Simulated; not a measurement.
Program: an electronic-structure code.

Input file:

```yaml
crystal:
  lattice:
    - [4.734, 0.0, 0.0]
    - [0.0, 4.734, 0.0]
    - [0.0, 0.0, 10.51]
  atoms:
    - { symbol: Zr, position: [-0.00910941, 0.01622203, 0.50412901] }
    - { symbol: Zr, position: [0.49825771, 0.01480452, 0.25159636] }
    - { symbol: Si, position: [0.02216856, -0.00671699, 0.00038943] }
    - { symbol: Si, position: [0.00693009, 0.51371671, 0.25708851] }
    - { symbol: O, position: [0.25165617, 0.15751088, 0.09170611] }
    - { symbol: O, position: [0.36722384, 0.17533838, 0.85760585] }
    - { symbol: O, position: [0.23707505, 0.35874923, 0.58170766] }
    - { symbol: O, position: [0.15413898, 0.25208542, 0.33599923] }
    - { symbol: O, position: [0.24768809, 0.87494729, 0.65125817] }
    - { symbol: O, position: [0.13487896, 0.69987399, 0.94168664] }
    - { symbol: O, position: [0.26937384, 0.66392608, 0.18269948] }
    - { symbol: O, position: [0.33390111, 0.76510151, 0.41819453] }
    - { symbol: "Y", position: [0.5324086, 0.49608945, -0.00625155] }
    - { symbol: Si, position: [0.48932817, 0.50989281, 0.50117978] }
    - { symbol: Si, position: [0.50289127, -0.01511703, 0.74236173] }
    - { symbol: O, position: [0.75139675, 0.67005865, 0.57098686] }
    - { symbol: O, position: [0.83998885, 0.77481906, 0.32936068] }
    - { symbol: O, position: [0.74563288, 0.88165133, 0.08332892] }
    - { symbol: O, position: [0.63180863, 0.71213635, 0.81298682] }
    - { symbol: O, position: [0.75300769, 0.36060051, 0.17748601] }
    - { symbol: O, position: [0.64935703, 0.25783048, 0.41875977] }
    - { symbol: O, position: [0.73021206, 0.15156328, 0.65380384] }
    - { symbol: O, position: [0.87043049, 0.20636694, 0.89819805] }
total_charge: -1
basis:
  ecutwfc: 420.0
kpoints:
  mp_grid: { grid: [2, 2, 1] }
hamiltonian:
  xc: lda
  pseudopotentials: { kind: paw, paw: { folder: soft_1 } }
scf:
  occupations: { method: gaussian, width: 0.02 }
  lower_state_search: "off"
  max_iter: 56
neb:
  images: 7
  f_tol: 0.05
  initial_path: idpp
  max_iterations: 8
  final_atoms:
    - { symbol: O, position: [0.87047218, 0.22902306, 0.91125932] }
    - { symbol: O, position: [0.75258264, 0.13761188, 0.66299032] }
    - { symbol: O, position: [0.65613401, 0.23747076, 0.41794405] }
    - { symbol: O, position: [0.74154933, 0.34630959, 0.17411428] }
    - { symbol: O, position: [0.63429675, 0.74288556, 0.83277976] }
    - { symbol: O, position: [0.75877893, 0.86103705, 0.09895877] }
    - { symbol: O, position: [0.84412924, 0.75477313, 0.33199176] }
    - { symbol: O, position: [0.75751048, 0.65134676, 0.57052641] }
    - { symbol: Si, position: [0.5, 0.0, 0.74999946] }
    - { symbol: Si, position: [0.5, 0.5, 0.49340549] }
    - { symbol: "Y", position: [0.0, 0.5, -0.24822196] }
    - { symbol: O, position: [0.34386599, 0.76252924, 0.41794405] }
    - { symbol: O, position: [0.25845067, 0.65369041, 0.17411428] }
    - { symbol: O, position: [0.12952782, 0.77097694, 0.91125932] }
    - { symbol: O, position: [0.24741736, 0.86238812, 0.66299032] }
    - { symbol: O, position: [0.15587076, 0.24522687, 0.33199176] }
    - { symbol: O, position: [0.24248952, 0.34865324, 0.57052641] }
    - { symbol: O, position: [0.36570325, 0.25711444, 0.83277976] }
    - { symbol: O, position: [0.24122107, 0.13896295, 0.09895877] }
    - { symbol: Si, position: [0.0, 0.5, 0.24946564] }
    - { symbol: Si, position: [0.0, 0.0, 0.0094851] }
    - { symbol: Zr, position: [0.5, 0.0, 0.24651547] }
    - { symbol: Zr, position: [0.0, 0.0, 0.49822144] }
  order_check: true
```

Launched with:

```bash
$ dft run input.yaml --threads 1 --pin off --max-ram 3072MiB --backend cpu --events-out ev --progress --plain --runs-dir out
```

Q: What does the program answer?

A: The program refused the input.

```
Error: 14 input errors — fix all and re-run
  1. invalid value for `neb.final_atoms`: atom 0 is O but atom 0 of crystal.atoms is Zr — the final endpoint must list the same atoms in the same order
  2. invalid value for `neb.final_atoms`: atom 1 is O but atom 1 of crystal.atoms is Zr — the final endpoint must list the same atoms in the same order
  3. invalid value for `neb.final_atoms`: atom 2 is O but atom 2 of crystal.atoms is Si — the final endpoint must list the same atoms in the same order
  4. invalid value for `neb.final_atoms`: atom 3 is O but atom 3 of crystal.atoms is Si — the final endpoint must list the same atoms in the same order
  5. invalid value for `neb.final_atoms`: atom 8 is Si but atom 8 of crystal.atoms is O — the final endpoint must list the same atoms in the same order
  6. invalid value for `neb.final_atoms`: atom 9 is Si but atom 9 of crystal.atoms is O — the final endpoint must list the same atoms in the same order
  7. invalid value for `neb.final_atoms`: atom 10 is Y but atom 10 of crystal.atoms is O — the final endpoint must list the same atoms in the same order
[...]
 12. invalid value for `neb.final_atoms`: atom 20 is Si but atom 20 of crystal.atoms is O — the final endpoint must list the same atoms in the same order
 13. invalid value for `neb.final_atoms`: atom 21 is Zr but atom 21 of crystal.atoms is O — the final endpoint must list the same atoms in the same order
 14. invalid value for `neb.final_atoms`: atom 22 is Zr but atom 22 of crystal.atoms is O — the final endpoint must list the same atoms in the same order
```

Timing: the LDA path search behind this (23 atoms in its input) lasted 0.03 s of wall time on one thread of Arm Neoverse V1. The host was shared with other jobs. The program was a development build.
